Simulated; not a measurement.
# Ta3N: normal modes, part 2 of 3

The task, for Ta3N: relax the cell and compute the harmonic modes.

DFT r2SCAN, scalar-relativistic, plane waves, PAW.

### 3 The relaxation

Contents of input.yaml:

```yaml
crystal:
  lattice:
    - [3.0322239879, 0.0, 0.0]
    - [-1.516111994, 2.6259830035, 0.0]
    - [0.0, 0.0, 7.524137]
  atoms:
    - { symbol: Ta, position: [0.0, 0.0, 0.5] }
    - { symbol: Ta, position: [0.33333333, 0.66666667, 0.17393] }
    - { symbol: Ta, position: [0.66666667, 0.33333333, 0.82607] }
    - { symbol: "N", position: [0.0, 0.0, 0.0] }
basis:
  ecutwfc: 500
kpoints:
  mp_grid: { grid: [18, 18, 6] }
hamiltonian:
  xc: r2scan
scf:
  occupations: { method: gaussian, width: 0.1 }
output:
  forces: true
  stress: true
  eigenvalues: true
relax:
  adjacent_minimum: "off"
  f_tol: 0.005
  max_steps: 80
  cell: { stress_tol: 0.05 }
```

Command:

```bash
dft run input.yaml --threads 1 --pin off --max-ram 2560MiB --backend cpu --events-out ev --progress --plain --runs-dir out
```

The log of the run:

```text
Warning: RAYON_NUM_THREADS=1 ignored (pool sized by the plan → 1); use --threads N
Engine: dft, x86_64-unknown-linux-gnu
Pseudopotentials: kind: paw
Pseudopotential: Ta, paw, valence charge 13, recommended cutoff 500 eV (meta_gga), Ta.paw
Pseudopotential: N, paw, valence charge 5, recommended cutoff 500 eV (meta_gga), N.paw
Functional definition: r2SCAN
  parameter k0 = 0.174
  parameter k1 = 0.065
  parameter a1 = 4.9479
  exchange = r2scan_x(k0 = k0, k1 = k1, a1 = a1)
  correlation = r2scan_c
Crystal: 4 atoms, lattice volume = 59.911 Å³
Basis set: ecut = 500 eV, 1539 PW (Γ), exchange–correlation on 96×96×240 points (64 copies of the dense FFT grid, shifted against one another)
Bands: 27, of which v1, the nominal top of the filled ones, is band 22 counted from 1 (21 counted from 0)
Symmetry: 12 space group operations
Space group: P-3m1 (ITA 164), of the structure as read, at distance tolerance 3.9e-5 Å
k-points: 202 of 1944
Non-local potential: Ta, projectors of the file, l = 0: 3, l = 1: 2, l = 2: 2, l = 3: 1
Non-local potential: N, projectors of the file, l = 0: 2, l = 1: 2, l = 2: 1
PAW form: soft (Blöchl's): semilocal exchange-correlation on the pseudo side does not see the compensation charge
PAW frozen core: Ta, regenerated for the run's functional (the file was generated under x = pbe(κ = 0.804, μ = 0.2195149727645171), c = pbe(β = 0.06672455060314922))
PAW frozen core: N, regenerated for the run's functional (the file was generated under x = pbe(κ = 0.804, μ = 0.2195149727645171), c = pbe(β = 0.06672455060314922))
PAW one-centre angular grid: Ta, 590 points (default); XC on 160 Gauss nodes
PAW one-centre angular grid: N, 302 points (default); XC on 160 Gauss nodes
Initial density: superposition of atomic densities (neutral atoms: chi_scale 0, normalization atom), corrected by the library's trained network
Initial wavefunctions: pseudopotential atomic-orbital guess
Functional: x = r2scan, c = r2scan; τ floored in thin density (d = 2e-4 eV/Å³)
SCF iter   1: F=—  HF=-30219.816873 eV  |F-HF|=—  |Δ(HF+E_count)|=         —  Δρ=1.09e-2  dr2=8.35e-2  dr2_τ=1.74e-1  ethr=1.77e-3  ⟨swp⟩=5.2  Hψ=23223  notcnv=0
preconditioner: auto → Kerker (q_TF=auto, 2.591 Å⁻¹)  [metal: Δε(μ)=0.010 eV  Ē_g=7.289 eV  σ=0.100 eV  W_gap=0.06  n_scr=24 (ndim 8)  ℏωp=21.5 eV  f_vac=0.000  D(μ)=2.95/eV (n_scr^D=36)]
SCF iter   2: F=—  HF=-30219.914861 eV  |F-HF|=—  |Δ(HF+E_count)|=   9.80e-2  Δρ=7.35e-3  dr2=2.45e-2  dr2_τ=1.61e-3  ethr=1.90e-4  ⟨swp⟩=2.0  Hψ=9983  notcnv=0  defer=32
SCF iter   3: F=—  HF=-30219.917617 eV  |F-HF|=—  |Δ(HF+E_count)|=   2.76e-3  Δρ=2.89e-3  dr2=4.79e-3  dr2_τ=9.36e-4  ethr=5.56e-5  ⟨swp⟩=2.0  Hψ=7178  notcnv=0  defer=32
SCF iter   4: F=—  HF=-30219.917436 eV  |F-HF|=—  |Δ(HF+E_count)|=   1.81e-4  Δρ=1.01e-3  dr2=9.77e-4  dr2_τ=1.59e-4  ethr=1.09e-5  ⟨swp⟩=2.0  Hψ=7290  notcnv=0  defer=32
SCF iter   5: F=—  HF=-30219.917413 eV  |F-HF|=—  |Δ(HF+E_count)|=   2.29e-5  Δρ=4.98e-4  dr2=2.83e-4  dr2_τ=4.08e-6  ethr=2.22e-6  ⟨swp⟩=2.0  Hψ=5629  notcnv=0  defer=32
SCF iter   6: F=—  HF=-30219.917412 eV  |F-HF|=—  |Δ(HF+E_count)|=   1.19e-6  Δρ=2.06e-4  dr2=3.31e-5  dr2_τ=7.60e-7  ethr=6.42e-7  ⟨swp⟩=1.6  Hψ=6174  notcnv=0  defer=32
SCF iter   7: F=—  HF=-30219.917413 eV  |F-HF|=—  |Δ(HF+E_count)|=   4.65e-7  Δρ=2.67e-5  dr2=2.16e-6  dr2_τ=1.05e-7  ethr=7.53e-8  ⟨swp⟩=2.0  Hψ=7407  notcnv=0  defer=35
SCF iter   8: F=-30219.917413 eV  HF=-30219.917413 eV  |F-HF|=2.30e-9  |Δ(HF+E_count)|=   2.81e-8  Δρ=5.52e-6  dr2=2.15e-8  dr2_τ=1.64e-9  ethr=2.27e-10  ⟨swp⟩=5.1  Hψ=23714  notcnv=0
SCF 1 converged in 8 iterations: F = -30219.917413 eV  dr2 = 2.15e-8
relax step   1: F+E_penalty+E_count = -30219.91741268 eV  Δ(F+E_penalty+E_count) = +0.000e0 eV  max|allowed force component| = 6.059e-2 eV/Å  Δτ_max = 0.0000 Å  P = -3.908 GPa  Ω = 59.911 Å³  (8 SCF iters, dr2 threshold 1.00e-7 eV, accepted)
Crystal: 4 atoms, lattice volume = 56.792 Å³
Basis set: ecut = 500 eV, 1467 PW (Γ), exchange–correlation on 96×96×240 points (64 copies of the dense FFT grid, shifted against one another)
Initial density: handed on by an earlier stage of this run
Initial wavefunctions: those handed on with the density
iter 1 solved again at ethr=1.44e-3 eV; its pass at ethr=3.10e-3 eV (dr2=6.35e-1 eV) is discarded
SCF iter   1: F=—  HF=-30219.689260 eV  |F-HF|=—  |Δ(HF+E_count)|=         —  Δρ=1.19e-2  dr2=6.36e-1  dr2_τ=3.08e-1  ethr=1.44e-3  ⟨swp⟩=1.0  Hψ=36348  notcnv=0
preconditioner: auto → Kerker (q_TF=auto, 2.615 Å⁻¹)  [metal: Δε(μ)=0.013 eV  Ē_g=7.380 eV  σ=0.100 eV  W_gap=0.08  n_scr=24 (ndim 8)  ℏωp=22.0 eV  f_vac=0.000  D(μ)=3.04/eV (n_scr^D=36)]
SCF iter   2: F=—  HF=-30219.875937 eV  |F-HF|=—  |Δ(HF+E_count)|=   1.87e-1  Δρ=4.70e-3  dr2=4.93e-2  dr2_τ=7.08e-3  ethr=1.44e-3  ⟨swp⟩=2.2  Hψ=6623  notcnv=0
SCF iter   3: F=—  HF=-30219.876714 eV  |F-HF|=—  |Δ(HF+E_count)|=   7.77e-4  Δρ=2.59e-3  dr2=2.05e-2  dr2_τ=3.66e-4  ethr=1.12e-4  ⟨swp⟩=1.1  Hψ=6683  notcnv=0  defer=2
SCF iter   4: F=—  HF=-30219.875066 eV  |F-HF|=—  |Δ(HF+E_count)|=   1.65e-3  Δρ=9.89e-4  dr2=1.09e-3  dr2_τ=5.94e-5  ethr=4.66e-5  ⟨swp⟩=2.0  Hψ=6979  notcnv=0  defer=2
SCF iter   5: F=—  HF=-30219.875002 eV  |F-HF|=—  |Δ(HF+E_count)|=   6.37e-5  Δρ=1.97e-4  dr2=2.29e-5  dr2_τ=4.42e-6  ethr=2.47e-6  ⟨swp⟩=2.2  Hψ=7591  notcnv=0  defer=2
SCF iter   6: F=—  HF=-30219.875010 eV  |F-HF|=—  |Δ(HF+E_count)|=   7.97e-6  Δρ=6.43e-5  dr2=6.90e-6  dr2_τ=3.38e-7  ethr=5.21e-8  ⟨swp⟩=2.0  Hψ=8114  notcnv=0  defer=2
SCF iter   7: F=—  HF=-30219.875011 eV  |F-HF|=—  |Δ(HF+E_count)|=   1.77e-7  Δρ=2.80e-5  dr2=8.47e-7  dr2_τ=1.07e-7  ethr=1.57e-8  ⟨swp⟩=2.0  Hψ=7181  notcnv=0  defer=2
SCF iter   8: F=-30219.875011 eV  HF=-30219.875011 eV  |F-HF|=2.18e-8  |Δ(HF+E_count)|=   5.28e-8  Δρ=6.81e-6  dr2=4.20e-8  dr2_τ=6.45e-10  ethr=9.09e-10  ⟨swp⟩=6.9  Hψ=21636  notcnv=0
SCF 2 converged in 8 iterations: F = -30219.875011 eV  dr2 = 4.20e-8
relax step   2: F+E_penalty+E_count = -30219.87501052 eV  Δ(F+E_penalty+E_count) = +4.240e-2 eV  max|allowed force component| = 2.421e-1 eV/Å  Δτ_max = 0.0334 Å  P = +9.426 GPa  Ω = 56.792 Å³  energy of the carried Pulay correction = +1.407e-3 eV  (8 SCF iters, dr2 threshold 4.00e-7 eV, rejected (line search))
Crystal: 4 atoms, lattice volume = 58.933 Å³
Basis set: ecut = 500 eV, 1515 PW (Γ), exchange–correlation on 96×96×240 points (64 copies of the dense FFT grid, shifted against one another)
iter 1 solved again at ethr=8.85e-4 eV; its pass at ethr=3.10e-3 eV (dr2=3.89e-1 eV) is discarded
SCF iter   1: F=—  HF=-30219.839664 eV  |F-HF|=—  |Δ(HF+E_count)|=         —  Δρ=8.70e-3  dr2=3.92e-1  dr2_τ=1.72e-1  ethr=8.85e-4  ⟨swp⟩=1.0  Hψ=31774  notcnv=0  defer=1
preconditioner: auto → Kerker (q_TF=auto, 2.599 Å⁻¹)  [metal: Δε(μ)=0.007 eV  Ē_g=7.362 eV  σ=0.100 eV  W_gap=0.04  n_scr=24 (ndim 8)  ℏωp=21.6 eV  f_vac=0.000  D(μ)=2.85/eV (n_scr^D=36)]
SCF iter   2: F=—  HF=-30219.937630 eV  |F-HF|=—  |Δ(HF+E_count)|=   9.80e-2  Δρ=3.25e-3  dr2=2.77e-2  dr2_τ=3.88e-3  ethr=8.85e-4  ⟨swp⟩=2.2  Hψ=6548  notcnv=0  defer=1
SCF iter   3: F=—  HF=-30219.938154 eV  |F-HF|=—  |Δ(HF+E_count)|=   5.24e-4  Δρ=1.70e-3  dr2=9.10e-3  dr2_τ=1.60e-4  ethr=6.30e-5  ⟨swp⟩=1.0  Hψ=5919  notcnv=0  defer=1
SCF iter   4: F=—  HF=-30219.937412 eV  |F-HF|=—  |Δ(HF+E_count)|=   7.42e-4  Δρ=6.53e-4  dr2=3.76e-4  dr2_τ=3.54e-5  ethr=2.07e-5  ⟨swp⟩=2.0  Hψ=6974  notcnv=0  defer=1
SCF iter   5: F=—  HF=-30219.937385 eV  |F-HF|=—  |Δ(HF+E_count)|=   2.66e-5  Δρ=1.55e-4  dr2=1.42e-5  dr2_τ=3.36e-6  ethr=8.54e-7  ⟨swp⟩=2.0  Hψ=8354  notcnv=0  defer=1
SCF iter   6: F=—  HF=-30219.937389 eV  |F-HF|=—  |Δ(HF+E_count)|=   4.15e-6  Δρ=5.20e-5  dr2=4.21e-6  dr2_τ=2.46e-7  ethr=3.22e-8  ⟨swp⟩=2.0  Hψ=7466  notcnv=0  defer=1
SCF iter   7: F=—  HF=-30219.937391 eV  |F-HF|=—  |Δ(HF+E_count)|=   1.33e-6  Δρ=1.78e-5  dr2=3.74e-7  dr2_τ=3.92e-8  ethr=9.57e-9  ⟨swp⟩=2.0  Hψ=6984  notcnv=0  defer=1
SCF iter   8: F=—  HF=-30219.937391 eV  |F-HF|=—  |Δ(HF+E_count)|=   1.99e-9  Δρ=3.63e-6  dr2=5.99e-9  dr2_τ=1.33e-9  ethr=8.51e-10  ⟨swp⟩=2.0  Hψ=7378  notcnv=0  defer=1
SCF iter   9: F=—  HF=-30219.937391 eV  |F-HF|=—  |Δ(HF+E_count)|=   3.14e-9  Δρ=8.66e-7  dr2=5.28e-10  dr2_τ=2.49e-11  ethr=1.36e-11  ⟨swp⟩=2.0  Hψ=8112  notcnv=0  defer=1
SCF iter  10: F=—  HF=-30219.937391 eV  |F-HF|=—  |Δ(HF+E_count)|=  1.20e-10  Δρ=1.90e-7  dr2=5.43e-11  dr2_τ=1.59e-12  ethr=1.20e-12  ⟨swp⟩=2.4  Hψ=8523  notcnv=0  defer=1
SCF iter  11: F=-30219.937391 eV  HF=-30219.937391 eV  |F-HF|=3.64e-12  |Δ(HF+E_count)|=  7.28e-12  Δρ=2.86e-8  dr2=6.23e-13  dr2_τ=5.26e-14  ethr=1.00e-12  ⟨swp⟩=5.1  Hψ=18262  notcnv=0
SCF 3 converged in 11 iterations: F = -30219.937391 eV  dr2 = 6.23e-13
relax step   3: F+E_penalty+E_count = -30219.93739066 eV  Δ(F+E_penalty+E_count) = -1.998e-2 eV  max|allowed force component| = 2.087e-2 eV/Å  Δτ_max = 0.0075 Å  P = -0.014 GPa  Ω = 58.933 Å³  energy of the carried Pulay correction = +4.333e-4 eV  (11 SCF iters, accepted)
Crystal: 4 atoms, lattice volume = 58.978 Å³
iter 1 solved again at ethr=1.01e-6 eV; its pass at ethr=3.10e-3 eV (dr2=4.46e-4 eV) is discarded
SCF iter   1: F=—  HF=-30219.937527 eV  |F-HF|=—  |Δ(HF+E_count)|=         —  Δρ=9.25e-4  dr2=5.28e-4  dr2_τ=1.92e-3  ethr=1.01e-6  ⟨swp⟩=3.2  Hψ=32029  notcnv=0
preconditioner: auto → Kerker (q_TF=auto, 2.598 Å⁻¹)  [metal: Δε(μ)=0.002 eV  Ē_g=7.301 eV  σ=0.100 eV  W_gap=0.01  n_scr=24 (ndim 8)  ℏωp=21.6 eV  f_vac=0.000  D(μ)=3.03/eV (n_scr^D=36)]
SCF iter   2: F=—  HF=-30219.938407 eV  |F-HF|=—  |Δ(HF+E_count)|=   8.79e-4  Δρ=4.52e-4  dr2=1.16e-4  dr2_τ=9.03e-6  ethr=1.01e-6  ⟨swp⟩=2.0  Hψ=9278  notcnv=0
SCF iter   3: F=—  HF=-30219.938417 eV  |F-HF|=—  |Δ(HF+E_count)|=   1.09e-5  Δρ=2.12e-4  dr2=2.98e-5  dr2_τ=3.34e-6  ethr=2.63e-7  ⟨swp⟩=2.0  Hψ=7015  notcnv=0
SCF iter   4: F=—  HF=-30219.938416 eV  |F-HF|=—  |Δ(HF+E_count)|=   1.64e-6  Δρ=7.37e-5  dr2=3.96e-6  dr2_τ=1.96e-7  ethr=6.76e-8  ⟨swp⟩=2.1  Hψ=6462  notcnv=0
SCF iter   5: F=-30219.938416 eV  HF=-30219.938415 eV  |F-HF|=2.54e-8  |Δ(HF+E_count)|=   2.48e-7  Δρ=2.18e-5  dr2=2.28e-7  dr2_τ=1.29e-8  ethr=9.09e-10  ⟨swp⟩=4.0  Hψ=24685  notcnv=0
SCF 4 converged in 5 iterations: F = -30219.938416 eV  dr2 = 2.28e-7
relax step   4: F+E_penalty+E_count = -30219.93841552 eV  Δ(F+E_penalty+E_count) = -1.025e-3 eV  max|allowed force component| = 1.008e-2 eV/Å  Δτ_max = 0.0024 Å  P = -0.313 GPa  Ω = 58.978 Å³  energy of the carried Pulay correction = +4.132e-4 eV  (5 SCF iters, dr2 threshold 4.00e-7 eV, accepted)
Crystal: 4 atoms, lattice volume = 58.884 Å³
iter 1 solved again at ethr=2.05e-6 eV; its pass at ethr=3.10e-3 eV (dr2=9.02e-4 eV) is discarded
SCF iter   1: F=—  HF=-30219.938161 eV  |F-HF|=—  |Δ(HF+E_count)|=         —  Δρ=5.91e-4  dr2=9.26e-4  dr2_τ=1.01e-3  ethr=2.05e-6  ⟨swp⟩=2.0  Hψ=29810  notcnv=0
preconditioner: auto → Kerker (q_TF=auto, 2.599 Å⁻¹)  [metal: Δε(μ)=0.006 eV  Ē_g=7.303 eV  σ=0.100 eV  W_gap=0.04  n_scr=24 (ndim 8)  ℏωp=21.6 eV  f_vac=0.000  D(μ)=3.02/eV (n_scr^D=36)]
SCF iter   2: F=—  HF=-30219.938641 eV  |F-HF|=—  |Δ(HF+E_count)|=   4.79e-4  Δρ=2.57e-4  dr2=9.71e-5  dr2_τ=9.71e-6  ethr=2.05e-6  ⟨swp⟩=2.6  Hψ=8496  notcnv=0
SCF iter   3: F=—  HF=-30219.938646 eV  |F-HF|=—  |Δ(HF+E_count)|=   5.65e-6  Δρ=1.33e-4  dr2=3.11e-5  dr2_τ=7.68e-7  ethr=2.21e-7  ⟨swp⟩=1.0  Hψ=5456  notcnv=0
SCF iter   4: F=—  HF=-30219.938645 eV  |F-HF|=—  |Δ(HF+E_count)|=   1.93e-6  Δρ=4.31e-5  dr2=1.82e-6  dr2_τ=1.57e-7  ethr=7.06e-8  ⟨swp⟩=2.0  Hψ=7473  notcnv=0
SCF iter   5: F=-30219.938644 eV  HF=-30219.938644 eV  |F-HF|=1.59e-8  |Δ(HF+E_count)|=   9.50e-8  Δρ=1.76e-5  dr2=1.27e-7  dr2_τ=3.59e-8  ethr=9.09e-10  ⟨swp⟩=6.9  Hψ=24742  notcnv=0
SCF 5 converged in 5 iterations: F = -30219.938644 eV  dr2 = 1.27e-7
relax step   5: F+E_penalty+E_count = -30219.93864444 eV  Δ(F+E_penalty+E_count) = -2.289e-4 eV  max|allowed force component| = 3.120e-3 eV/Å  Δτ_max = 0.0021 Å  P = +0.026 GPa  Ω = 58.884 Å³  energy of the carried Pulay correction = +4.552e-4 eV  (5 SCF iters, dr2 threshold 4.00e-7 eV, accepted)
Initial wavefunctions: pseudopotential atomic-orbital guess (no wavefunctions were taken with the density)
iter 1 solved again at ethr=6.80e-8 eV; its pass at ethr=3.10e-3 eV (dr2=2.99e-5 eV) is discarded
SCF iter   1: F=—  HF=-30219.938197 eV  |F-HF|=—  |Δ(HF+E_count)|=         —  Δρ=7.61e-5  dr2=4.06e-7  dr2_τ=2.66e-6  ethr=6.80e-8  ⟨swp⟩=3.1  Hψ=37127  notcnv=0
preconditioner: auto → Kerker (q_TF=auto, 2.599 Å⁻¹)  [metal: Δε(μ)=0.007 eV  Ē_g=7.306 eV  σ=0.100 eV  W_gap=0.04  n_scr=24 (ndim 8)  ℏωp=21.6 eV  f_vac=0.000  D(μ)=3.01/eV (n_scr^D=36)]
SCF iter   2: F=—  HF=-30219.938201 eV  |F-HF|=—  |Δ(HF+E_count)|=   4.81e-6  Δρ=3.94e-5  dr2=1.13e-7  dr2_τ=1.61e-7  ethr=9.22e-10  ⟨swp⟩=2.1  Hψ=7802  notcnv=0
SCF iter   3: F=—  HF=-30219.938202 eV  |F-HF|=—  |Δ(HF+E_count)|=   8.75e-7  Δρ=7.49e-6  dr2=1.46e-8  dr2_τ=5.80e-9  ethr=2.58e-10  ⟨swp⟩=2.1  Hψ=7609  notcnv=0
SCF iter   4: F=—  HF=-30219.938202 eV  |F-HF|=—  |Δ(HF+E_count)|=   1.59e-8  Δρ=1.74e-6  dr2=3.53e-9  dr2_τ=1.91e-10  ethr=3.32e-11  ⟨swp⟩=2.0  Hψ=7454  notcnv=0
SCF iter   5: F=—  HF=-30219.938202 eV  |F-HF|=—  |Δ(HF+E_count)|=   1.43e-9  Δρ=4.53e-7  dr2=1.89e-10  dr2_τ=2.98e-11  ethr=8.03e-12  ⟨swp⟩=2.0  Hψ=7582  notcnv=0
SCF iter   6: F=-30219.938202 eV  HF=-30219.938202 eV  |F-HF|=7.28e-12  |Δ(HF+E_count)|=  4.73e-11  Δρ=1.73e-7  dr2=1.16e-11  dr2_τ=2.65e-12  ethr=1.00e-12  ⟨swp⟩=5.1  Hψ=20681  notcnv=0
SCF 6 converged in 6 iterations: F = -30219.938202 eV  dr2 = 1.16e-11
relax step   6: F+E_penalty+E_count = -30219.93820231 eV  Δ(F+E_penalty+E_count) = +4.421e-4 eV  max|allowed force component| = 3.177e-3 eV/Å  Δτ_max = 0.0000 Å  P = +0.024 GPa  Ω = 58.884 Å³  stress off target by 4.01e-2 GPa  SCF on the basis re-selected at this cell (its energy is not comparable with the rows above)  (6 SCF iters)
basis re-selected at this cell: Δ(F+E_penalty+E_count) = +4.421e-4 eV, ΔP = -0.002 GPa vs the last step (what re-selecting the basis moved, of the pressure what is left beyond the Pulay correction that the steps carried, after the strain that the cell walked since its last selection, with what the two solves' SCF thresholds leave and, on support functions, any second-order correction that the steps lacked; it is no measure of the basis error at this ecutwfc). This SCF's stress stands 4.01e-2 GPa from its target on what of the cell is left free (relax.cell.stress_tol is 5.00e-2 GPa) and its largest allowed force component is 3.18e-3 eV/Å (relax.f_tol is 5.00e-3 eV/Å): within both
SCF converged after 6 iterations
Free energy (F): -30219.938202 eV
Harris-Foulkes:  -30219.938202 eV  (|F-HF|=7.28e-12)
Internal energy: -30219.923169 eV  (E = F + TS)
E sigma→0 (E₀):  -30219.930686 eV
Entropy (-TS):   -0.015033 eV (-3.758 meV/atom)
Fermi energy:    19.142452 eV
--- Per-component energies (eV) ---
  E_band       = -326.486416
  E_kinetic    = 1234.050911
  E_local      = -1853.091902  (includes V_loc(G=0)·N_el)
  E_nonlocal   = 87.814352
  E_hartree    = 649.488525
  E_xc         = -674.012532
  E_vxc        = -751.527786  (∫ρ·V_xc dr)
  E_paw        = -25397.634896  (= ΣΔE_a)
  E_vpaw       = -380.764818  (= ΣTr[D̂ρ^β])
  E_aug_tail   = 0.000277  (compensation charges beyond the density's cutoff)
  E_vtau       = 38.055489  (kinetic-family band-sum trace: ∫τ·v_τ [+ j·A + Jᵃ·Aᵃ] dr)
  E_ewald      = -4264.239500
  E_core_change = -2.298405  (= ΣΔE_core)
  E_smearing   = -0.015033  (= −TS)
  E_closure    = -0.000000  (closes the sum)
  Σ components = -30219.938202   (vs F -30219.938202, Δ=0.00e0)
--- Forces (eV/Å), atoms counted from 1 ---
  atom   1  Ta     0.00000000     0.00000000     0.00000000
  atom   2  Ta     0.00000000    -0.00000000    -0.00317650
  atom   3  Ta    -0.00000000     0.00000000     0.00317650
  atom   4  N     -0.00000000     0.00000000     0.00000000
  max |Σ_I F_I| component: 9.25e-18 eV/Å
--- Stress (GPa, compression-positive) ---
        0.040147       0.000000       0.000000
        0.000000       0.040147       0.000000
        0.000000       0.000000      -0.007571
  P = ⅓ Tr σ = 0.0242 GPa (0.242 kbar)
--- Band table (eV; the first three rows and the last of 202) ---
  k-point 0: bands = ["-51.0092", "-50.9840", "-50.4066", "-17.2130", "-16.9451", "-16.5108", "-16.5108", "-16.4891", "-16.4891", "-16.0808", "-15.8531", "-15.8531", "1.0004", "10.2308", "11.8966", "13.6768", "13.6768", "15.1893", "17.4452", "18.6675", "18.8528", "18.8528", "19.5807", "19.5807", "19.9431", "21.0903", "21.0903"]
  k-point 1: bands = ["-51.0089", "-50.9844", "-50.4066", "-17.2454", "-16.8978", "-16.5115", "-16.5115", "-16.4883", "-16.4883", "-16.0963", "-15.8532", "-15.8532", "1.0047", "10.1292", "12.0602", "13.6754", "13.6754", "15.1389", "17.4420", "18.4922", "18.8951", "18.8951", "19.6292", "19.6292", "20.0389", "20.9554", "20.9554"]
  k-point 2: bands = ["-51.0082", "-50.9851", "-50.4065", "-17.2927", "-16.8172", "-16.5128", "-16.5128", "-16.4869", "-16.4869", "-16.1302", "-15.8532", "-15.8532", "1.0134", "9.9610", "12.3683", "13.6726", "13.6726", "15.0145", "17.5002", "18.1337", "18.9913", "18.9913", "19.7376", "19.7376", "20.1883", "20.7110", "20.7110"]
  k-point 201: bands = ["-50.9230", "-50.9230", "-50.3379", "-17.2337", "-17.1229", "-17.1229", "-17.0564", "-16.7992", "-16.7992", "-16.3667", "-16.3667", "-16.0866", "1.9793", "11.6057", "11.6057", "12.6589", "16.4820", "16.4820", "16.5449", "17.5439", "17.5439", "17.6770", "19.6923", "19.6923", "22.4658", "22.4658", "23.9265"]
--- Relaxed structure (5 steps of the walk, 4 accepted, 1 SCFs on fresh bases) ---
  F+E_penalty+E_count = -30219.93820231 eV   max|allowed force component| = 3.177e-3 eV/Å   (the final SCF, on the basis selected at the relaxed cell)
  cell:  # Å, volume = 58.8843 Å³
    - [2.990479039526276, 2.847008333634927e-11, -6.374871984316974e-19]
    - [-1.4952395197877937, 2.5898308177004083, 6.374871984281933e-19]
    - [-1.5818557718362076e-18, 9.132848556586785e-19, 7.603044173946905]
  atoms:
    - { symbol: Ta, position: [9.62964972193618e-35, -2.407412430484045e-35, 0.5] }
    - { symbol: Ta, position: [0.33333333333333337, 0.6666666666666667, 0.17551761377189087] }
    - { symbol: Ta, position: [0.6666666666666666, 0.33333333333333337, 0.8244823862281091] }
    - { symbol: N, position: [2.6639029065743726e-34, -1.1459577391814089e-36, 1.4409654854576737e-20] }
```

Run time: 7 min. Hardware: 1 thread of Intel Xeon at 2.50GHz (Skylake/Cascade Lake), shared host; peak memory 0.76 GiB.

The steps of the relaxation:

| step | energy from step 1 (eV/cell) | largest force component (eV/Å) | pressure (GPa) | volume (Å³) |
| --- | --- | --- | --- | --- |
| 1 | 0.0000 | 0.0606 | -3.91 | 59.91 |
| 2 | 0.0424 | 0.2421 | 9.43 | 56.79 |
| 3 | -0.0200 | 0.0209 | -0.01 | 58.93 |
| 4 | -0.0210 | 0.0101 | -0.31 | 58.98 |
| 5 | -0.0212 | 0.0031 | 0.03 | 58.88 |
| 6 | -0.0208 | 0.0032 | 0.02 | 58.88 |

Step 1 is the start. Step 6 repeats the geometry before it on a plane-wave basis chosen anew for that cell, so its energy need not be comparable with the rows above. Step 2 was tried and not accepted.

|  | before | after | change |
| --- | --- | --- | --- |
| a (Å) | 3.032 | 2.990 | -1.4 % |
| b (Å) | 3.032 | 2.990 | -1.4 % |
| c (Å) | 7.524 | 7.603 | +1.0 % |
| volume (Å³/atom) | 14.98 | 14.72 | -1.7 % |
| shortest distance (Å) | 2.186 | 2.182 | -0.2 % |
| space group (0.01 Å) | P-3m1 | P-3m1 | same |

The run keeps the 12 symmetry operations of the start, so it could not have lowered the symmetry.

[end of part 2 of 3]
